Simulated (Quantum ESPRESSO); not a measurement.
**MoRu under changes of volume**

One of the cells (14.910 Å³/atom); the others are scaled copies at fixed shape and fractional positions:

```xyz
2
Lattice="2.7774 0.0000 0.0000 -1.3887 2.4053 0.0000 0.0000 0.0000 4.4637" Properties=species:S:1:pos:R:3 pbc="T T T"
Ru    0.0000    1.6035    2.2319
Mo    1.3887    0.8018    0.0000
```

The cell comes from a database or a generator and needn't be the stable form of this composition.

```yaml
Program: Quantum ESPRESSO 7.5
Functional: LDA
Potentials_or_basis: GBRV 1.5 LDA
Cutoff: 612 eV
Density_cutoff: 4898 eV
k_mesh: 11 × 11 × 6
Occupations: fermi-dirac, width 0.05 eV
Spin: no spin polarisation
```

```tsv
volume (Å³/atom)	energy over the lowest point (meV/atom)	pressure (GPa)
14.015	0.00	0.6
14.314	4.45	-5.9
14.612	20.29	-11.6
14.910	?	?
15.208	81.24	-21.3
15.506	124.26	-25.4
15.805	174.40	-29.0
```

**Question.** What does the run at 14.910 Å³/atom give?

**Answer.** Energy over the lowest point 46.27 meV/atom; pressure -16.8 GPa.

Worked out: A Birch-Murnaghan fit of order 3 (a polynomial in V^(-2/3)) to the other rows has its minimum at 14.06 Å³/atom with B0 = V·E''(V) = 321 GPa and B' = 4.7 at fixed shape and positions, which overstates the stiffness. It gives 46.29 meV/atom at 14.910 Å³/atom, against the run's 46.27, and -dE/dV = -16.5 GPa, against -16.8.

Energies are extrapolated to zero smearing.

Run times: 7 timed runs behind this (LDA single point; inputs of 2 atoms) took 7.8 to 9.9 s of wall time each (median 9.2 s), on 2 MPI ranks of Intel Xeon 6975P-C (Granite Rapids). Launch command: `OMP_NUM_THREADS=1 mpirun -n 2 pw.x -nk 2 -in pw.in > pw.out`. The hosts were shared with other jobs.
